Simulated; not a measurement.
# SiS2: field gradients as cell or settings change, part 3 of 4

Aim: follow the field gradients at the nuclei of SiS2 through further changes. The cell is a computed entry of the Materials Project. Its positions were relaxed in an earlier run. Planned: a check of ecutwfc with shift; xy shear strain of -4 %; a check of lower_state_search; xy shear strain of -1 %.

DFT, PBE, plane-wave PAW, default files, scalar-relativistic, as far as a step names no other. Earlier steps stand in the parts before.

## 4. A check on settings: scf.lower_state_search = standard

input.yaml reads:

```yaml
crystal:
  lattice:
    - [6.4239786121, 0.0, 0.0]
    - [0.0, 7.94685621, 0.0]
    - [-1.4298059042, 0.0, 5.7030704257]
  atoms:
    - { symbol: Si, position: [0.1178660765, 0.3645091119, 0.6135592889] }
    - { symbol: Si, position: [0.8821339235, 0.8645091119, 0.8864407111] }
    - { symbol: Si, position: [0.8821339235, 0.6354908881, 0.3864407111] }
    - { symbol: Si, position: [0.1178660765, 0.1354908881, 0.1135592889] }
    - { symbol: S, position: [0.2224968161, 0.6047911047, 0.514294805] }
    - { symbol: S, position: [0.7775031839, 0.1047911047, 0.985705195] }
    - { symbol: S, position: [0.7775031839, 0.3952088953, 0.485705195] }
    - { symbol: S, position: [0.2224968161, 0.8952088953, 0.014294805] }
    - { symbol: S, position: [0.2458593321, 0.1446697029, 0.4872125] }
    - { symbol: S, position: [0.7541406679, 0.6446697029, 0.0127875] }
    - { symbol: S, position: [0.7541406679, 0.8553302971, 0.5127875] }
    - { symbol: S, position: [0.2458593321, 0.3553302971, 0.9872125] }
kpoints:
  mp_grid: { grid: [5, 4, 5] }
scf:
  occupations: { method: fermi_dirac, width: 0.02 }
  lower_state_search: standard
hamiltonian:
  xc: pbe
  pseudopotentials: { kind: paw }
output:
  forces: true
  stress: true
  populations: true
  efg: { quadrupole_moments_barn: { S: -0.0694 }, contact_densities: true }
  write_density: true
  write_potential: true
  elf: true
  volumetric_format: npy
```

Command:

```console
> dft run input.yaml --threads 1 --pin off --max-ram 3072MiB --backend cpu --events-out ev --progress --plain --runs-dir out
```

Output:

```text
Warning: RAYON_NUM_THREADS=1 ignored (pool sized by the plan → 1); use --threads N
Engine: dft, x86_64-unknown-linux-gnu
Pseudopotentials: kind: paw
Pseudopotential: Si, paw, valence charge 4, recommended cutoff 420 eV (normal), Si.paw
Pseudopotential: S, paw, valence charge 6, recommended cutoff 420 eV (normal), S.paw
Functional definition: PBE
  parameter kappa = 0.804
  parameter beta = 0.06672455060314922
  exchange = pbe_x(kappa = kappa, mu = beta*pi^2/3)
  correlation = pbe_c(beta = beta)
Crystal: 12 atoms, lattice volume = 291.144 Å³
Basis set: ecut = 420 eV, 5689 PW (Γ), exchange–correlation on 90×108×80 points (8 copies of the dense FFT grid, shifted against one another)
Bands: 44, of which v1, the nominal top of the filled ones, is band 32 counted from 1 (31 counted from 0)
Symmetry: 4 space group operations
Space group: P21/c (ITA 14), of the structure as read, at distance tolerance 6.6e-5 Å
k-points: 39 of 100
Non-local potential: Si, projectors of the file, l = 0: 2, l = 1: 2, l = 2: 2
Non-local potential: S, projectors of the file, l = 0: 2, l = 1: 2, l = 2: 2
PAW form: soft (Blöchl's): semilocal exchange-correlation on the pseudo side does not see the compensation charge
PAW one-centre angular grid: Si, 110 points (default); XC on 64 Gauss nodes
PAW one-centre angular grid: S, 110 points (default); XC on 64 Gauss nodes
Initial density: superposition of atomic densities (neutral atoms: chi_scale 0, normalization atom), corrected by the library's trained network
Initial wavefunctions: pseudopotential atomic-orbital guess
Functional: x = pbe(κ = 0.804, μ = 0.2195149727645171), c = pbe(β = 0.06672455060314922)
SCF iter   1: F=—  HF=-9767.592984 eV  |F-HF|=—  |Δ(HF+E_count)|=         —  Δρ=1.32e-3  dr2=4.20e-3  ethr=1.77e-3  ⟨swp⟩=8.1  Hψ=9096  notcnv=0
preconditioner: auto → Resta (q_TF=auto, 2.120 Å⁻¹)  ε∞=4.0  [insulator: Δε(μ)=3.200 eV  Ē_g=10.048 eV  σ=0.020 eV  W_gap=1.00  n_scr=44 (ndim 8)  ℏωp=17.4 eV  f_vac=0.024  D(μ)=0.00/eV (n_scr^D=0)  ε∞_Penn≈4.0]
SCF iter   2: F=—  HF=-9767.588416 eV  |F-HF|=—  |Δ(HF+E_count)|=   4.57e-3  Δρ=7.30e-4  dr2=1.28e-3  ethr=6.56e-6  ⟨swp⟩=2.3  Hψ=3316  notcnv=0  defer=262
SCF iter   3: F=—  HF=-9767.589975 eV  |F-HF|=—  |Δ(HF+E_count)|=   1.56e-3  Δρ=2.10e-4  dr2=2.93e-4  ethr=1.99e-6  ⟨swp⟩=2.0  Hψ=2562  notcnv=0  defer=262
SCF iter   4: F=—  HF=-9767.589966 eV  |F-HF|=—  |Δ(HF+E_count)|=   9.70e-6  Δρ=8.06e-5  dr2=3.09e-5  ethr=4.57e-7  ⟨swp⟩=2.0  Hψ=2245  notcnv=0  defer=262
SCF iter   5: F=—  HF=-9767.590029 eV  |F-HF|=—  |Δ(HF+E_count)|=   6.36e-5  Δρ=1.59e-5  dr2=1.02e-6  ethr=4.82e-8  ⟨swp⟩=2.0  Hψ=2383  notcnv=0  defer=262
SCF iter   6: F=—  HF=-9767.590031 eV  |F-HF|=—  |Δ(HF+E_count)|=   1.90e-6  Δρ=5.46e-6  dr2=1.34e-7  ethr=1.59e-9  ⟨swp⟩=2.0  Hψ=2699  notcnv=0  defer=262
SCF iter   7: F=-9767.590031 eV  HF=-9767.590031 eV  |F-HF|=1.34e-9  |Δ(HF+E_count)|=   9.89e-8  Δρ=1.65e-6  dr2=1.09e-8  ethr=1.56e-10  ⟨swp⟩=16.1  Hψ=13298  notcnv=0
SCF 1 converged in 7 iterations: F = -9767.590031 eV  dr2 = 1.09e-8
SCF converged after 7 iterations
Free energy (F): -9767.590031 eV
Harris-Foulkes:  -9767.590031 eV  (|F-HF|=1.34e-9)
Internal energy: -9767.590031 eV  (E = F + TS)
E sigma→0 (E₀):  -9767.590031 eV
Fermi energy:    4.337383 eV
--- Per-component energies (eV) ---
  E_band       = -155.351167
  E_kinetic    = 1024.283888
  E_local      = -1660.357769  (includes V_loc(G=0)·N_el)
  E_nonlocal   = 327.707219
  E_hartree    = 545.447775
  E_xc         = -999.097410
  E_vxc        = -888.097647  (∫ρ·V_xc dr)
  E_paw        = -6853.544383  (= ΣΔE_a)
  E_vpaw       = -49.781949  (= ΣTr[D̂ρ^β])
  E_aug_tail   = 0.000035  (compensation charges beyond the density's cutoff)
  E_ewald      = -2152.029386
  E_smearing   = -0.000000  (= −TS)
  E_closure    = -0.000000  (closes the sum)
  Σ components = -9767.590031   (vs F -9767.590031, Δ=0.00e0)
--- Forces (eV/Å), atoms counted from 1 ---
  atom   1  Si     0.00349212     0.00646615     0.00629608
  atom   2  Si    -0.00349212     0.00646615    -0.00629608
  atom   3  Si    -0.00349212    -0.00646615    -0.00629608
  atom   4  Si     0.00349212    -0.00646615     0.00629608
  atom   5  S      0.00091433     0.01155681    -0.00514456
  atom   6  S     -0.00091433     0.01155681     0.00514456
  atom   7  S     -0.00091433    -0.01155681     0.00514456
  atom   8  S      0.00091433    -0.01155681    -0.00514456
  atom   9  S     -0.00549245    -0.00034581    -0.00234138
  atom  10  S      0.00549245    -0.00034581     0.00234138
  atom  11  S      0.00549245     0.00034581     0.00234138
  atom  12  S     -0.00549245     0.00034581    -0.00234138
  max |Σ_I F_I| component: 1.73e-18 eV/Å
--- Stress (GPa, compression-positive) ---
        0.855041       0.000000      -0.009988
        0.000000       0.925557       0.000000
       -0.009986       0.000000       0.923635
  P = ⅓ Tr σ = 0.9014 GPa (9.014 kbar)
--- PAW observables at the nuclei: V_zz in 10²¹ V/m², potentials from the cell's mean, atoms counted from 1 ---
  atom   1  Si V_zz =    +0.731073   η = 0.5798   by run symmetry: allowed
            electrostatic potential = -1353.737247 V   contact ρ = 12808.493440 e/Å³
  atom   2  Si V_zz =    +0.731073   η = 0.5798   by run symmetry: allowed
            electrostatic potential = -1353.737247 V   contact ρ = 12808.493440 e/Å³
  atom   3  Si V_zz =    +0.731073   η = 0.5798   by run symmetry: allowed
            electrostatic potential = -1353.737247 V   contact ρ = 12808.493440 e/Å³
  atom   4  Si V_zz =    +0.731073   η = 0.5798   by run symmetry: allowed
            electrostatic potential = -1353.737247 V   contact ρ = 12808.493440 e/Å³
  atom   5  S  V_zz =   -13.387467   η = 0.6196   by run symmetry: allowed   C_q = +22.4653 MHz
            electrostatic potential = -1629.728871 V   contact ρ = 19769.838086 e/Å³
  atom   6  S  V_zz =   -13.387467   η = 0.6196   by run symmetry: allowed   C_q = +22.4653 MHz
            electrostatic potential = -1629.728871 V   contact ρ = 19769.838086 e/Å³
  atom   7  S  V_zz =   -13.387467   η = 0.6196   by run symmetry: allowed   C_q = +22.4653 MHz
            electrostatic potential = -1629.728871 V   contact ρ = 19769.838086 e/Å³
  atom   8  S  V_zz =   -13.387467   η = 0.6196   by run symmetry: allowed   C_q = +22.4653 MHz
            electrostatic potential = -1629.728871 V   contact ρ = 19769.838086 e/Å³
  atom   9  S  V_zz =   -14.173230   η = 0.7138   by run symmetry: allowed   C_q = +23.7839 MHz
            electrostatic potential = -1629.737046 V   contact ρ = 19768.973452 e/Å³
  atom  10  S  V_zz =   -14.173230   η = 0.7138   by run symmetry: allowed   C_q = +23.7839 MHz
            electrostatic potential = -1629.737046 V   contact ρ = 19768.973452 e/Å³
  atom  11  S  V_zz =   -14.173230   η = 0.7138   by run symmetry: allowed   C_q = +23.7839 MHz
            electrostatic potential = -1629.737046 V   contact ρ = 19768.973452 e/Å³
  atom  12  S  V_zz =   -14.173230   η = 0.7138   by run symmetry: allowed   C_q = +23.7839 MHz
            electrostatic potential = -1629.737046 V   contact ρ = 19768.973452 e/Å³
--- Band table (eV; the first three rows and the last of 39) ---
  k-point 0: bands = ["-11.4346", "-10.5730", "-10.3082", "-9.2207", "-9.0259", "-8.9674", "-8.9497", "-8.6908", "-5.1828", "-3.8930", "-2.7960", "-2.7956", "-1.6010", "-1.4688", "-1.3974", "-1.0852", "-1.0121", "-0.7838", "0.3958", "0.4039", "0.5318", "0.7218", "1.0458", "1.1985", "1.4971", "1.9109", "2.1396", "2.1820", "2.4033", "2.4653", "2.5060", "2.5482", "5.9139", "6.6858", "6.6985", "6.7039", "6.9208", "7.6467", "7.8931", "8.0673", "8.2845", "8.3431", "8.8291", "9.0160"]
  k-point 1: bands = ["-11.3470", "-10.6331", "-10.2104", "-9.2293", "-9.1631", "-9.0074", "-9.0036", "-8.7585", "-4.9161", "-3.6718", "-3.0666", "-2.8069", "-1.7398", "-1.6196", "-1.1589", "-1.1258", "-0.7870", "-0.4992", "0.2996", "0.4527", "0.4626", "0.6593", "1.0543", "1.2684", "1.4178", "1.8978", "2.0736", "2.1763", "2.2652", "2.3337", "2.4405", "2.4455", "6.2038", "6.5825", "6.7035", "6.9049", "7.0820", "7.7855", "7.7889", "8.0520", "8.1781", "8.2059", "8.6475", "8.7853"]
  k-point 2: bands = ["-11.1131", "-10.8296", "-9.9359", "-9.5489", "-9.2294", "-9.1543", "-8.9448", "-8.8631", "-4.3115", "-3.6437", "-3.2540", "-2.9485", "-1.7892", "-1.6488", "-1.0254", "-0.8989", "-0.4432", "-0.3149", "0.2145", "0.3017", "0.4185", "0.8039", "0.8261", "0.9626", "1.2971", "1.4654", "2.1361", "2.2462", "2.3540", "2.3586", "2.4019", "2.4613", "6.0980", "6.2722", "6.7998", "6.9639", "7.5447", "7.6242", "7.6768", "7.9889", "8.1741", "8.3182", "8.7815", "8.7928"]
  k-point 38: bands = ["-11.0613", "-11.0613", "-9.6977", "-9.6977", "-9.0840", "-9.0840", "-8.8838", "-8.8838", "-4.4498", "-4.4498", "-2.5763", "-2.5763", "-1.6325", "-1.6325", "-1.0971", "-1.0971", "-0.6260", "-0.6260", "0.0302", "0.0302", "0.9130", "0.9130", "1.0815", "1.0815", "1.3914", "1.3914", "1.9450", "1.9450", "2.2720", "2.2720", "2.6038", "2.6038", "6.5151", "6.5151", "6.7645", "6.7645", "7.5249", "7.5249", "7.7674", "7.7674", "8.5277", "8.5277", "8.8555", "8.8555"]
--- Löwdin populations: 12 sites ---
  site symbol       q [e]
     0     Si      3.2632
     1     Si      3.2632
     2     Si      3.2632
     3     Si      3.2632
     4      S      6.2353
     5      S      6.2353
     6      S      6.2353
     7      S      6.2353
     8      S      6.2367
     9      S      6.2367
    10      S      6.2367
    11      S      6.2367
  spilling = 0.016548 (of n_electrons = 64.000000)
```

Run time: 31 s. Hardware: 1 thread of an x86-64 CPU, shared host; peak memory 0.74 GiB.

State: gap on the mesh 3.21 eV, largest force 0.013 eV/Å, pressure 0.9 GPa.

What changed since step 1 (V_zz in 10²¹ V/m²):

```csv
site,atoms,"V_zz, PBE relaxed","V_zz, lower_state_search standard","η, PBE relaxed","η, lower_state_search standard"
Si,"1, 2, 3, …",0.73,0.73,0.58,0.58
S5,"5, 6, 7, …",-13.39,-13.39,0.62,0.62
S9,"9, 10, 11, …",-14.17,-14.17,0.71,0.71
```

The sizes of the gradients above 0.15 moved by less than 0.1 % at any site. The free energy stayed within 0.1 meV/atom.

Density in a lattice plane of the grid's cell (edges 6.42 and 5.88 Å, at 0.135 of the third edge), which holds Si and S.

Ten even steps from ' ' (0.01 e/Å³) to '@' (1.21 e/Å³):
```
::..........                ..==##@@####%%##++--
....                        ..--**%%@@@@##==::..
                              ::--==++==--::..  
                                ....::....      
              ..                                
        ..::::--::....                          
    ..::==**####**==::                          
  ..::==%%%%##%%@@**--..                        
  ..--##@@++::**@@**--..                        
  ..--##%%**++%%%%++::                          
  ..--**@@@@@@%%++::..                          
  ..--++##%%**==::..                            
..::--==++++==::..                              
..::--------::..                      ..........
--::......::::..                  ..::------::::
==::    ..::::..              ..::==**####**++==
==::....::::::..              ::==%%@@%%%%@@##++
--::::::::::..              ..--##@@**==##@@##++
```
Columns run along the first of these edges and rows up along the second, over one cell in 24 and 18 even steps from the bottom left corner. Atoms in the plane (fractional): Si at (0.12, 0.11), S at (0.25, 0.49).

ELF in the same plane.

Values, 10 rows by 12 columns:
```
0.37 0.25 0.23 0.12 0.04 0.01 0.10 0.79 0.92 0.84 0.84 0.72
0.06 0.04 0.03 0.03 0.03 0.02 0.03 0.51 0.86 0.88 0.77 0.37
0.02 0.09 0.31 0.53 0.62 0.49 0.05 0.04 0.27 0.29 0.12 0.02
0.11 0.65 0.85 0.80 0.89 0.89 0.42 0.01 0.01 0.01 0.01 0.01
0.33 0.81 0.70 0.04 0.87 0.91 0.49 0.01 0.00 0.01 0.01 0.02
0.31 0.75 0.75 0.65 0.86 0.75 0.18 0.01 0.01 0.01 0.01 0.02
0.23 0.75 0.89 0.82 0.55 0.18 0.02 0.00 0.01 0.03 0.06 0.06
0.53 0.39 0.47 0.43 0.18 0.03 0.01 0.05 0.46 0.75 0.72 0.58
0.82 0.30 0.22 0.39 0.19 0.04 0.01 0.48 0.91 0.91 0.83 0.86
0.77 0.25 0.45 0.39 0.13 0.03 0.06 0.78 0.92 0.35 0.41 0.85
```
Columns run along the first of these edges and rows up along the second, over one cell in 12 and 10 even steps from the bottom left corner. Atoms in the plane (fractional): Si at (0.12, 0.11), S at (0.25, 0.49).

Both are smooth fields of the valence electrons: close to the nuclei they are not physical.

Outside the cores ELF peaks at 0.94 beside S, off the lines to its neighbours, 0.9 Å from S; 0.90 on the S–Si line, 1.1 Å from S.

[end of part 3 of 4]
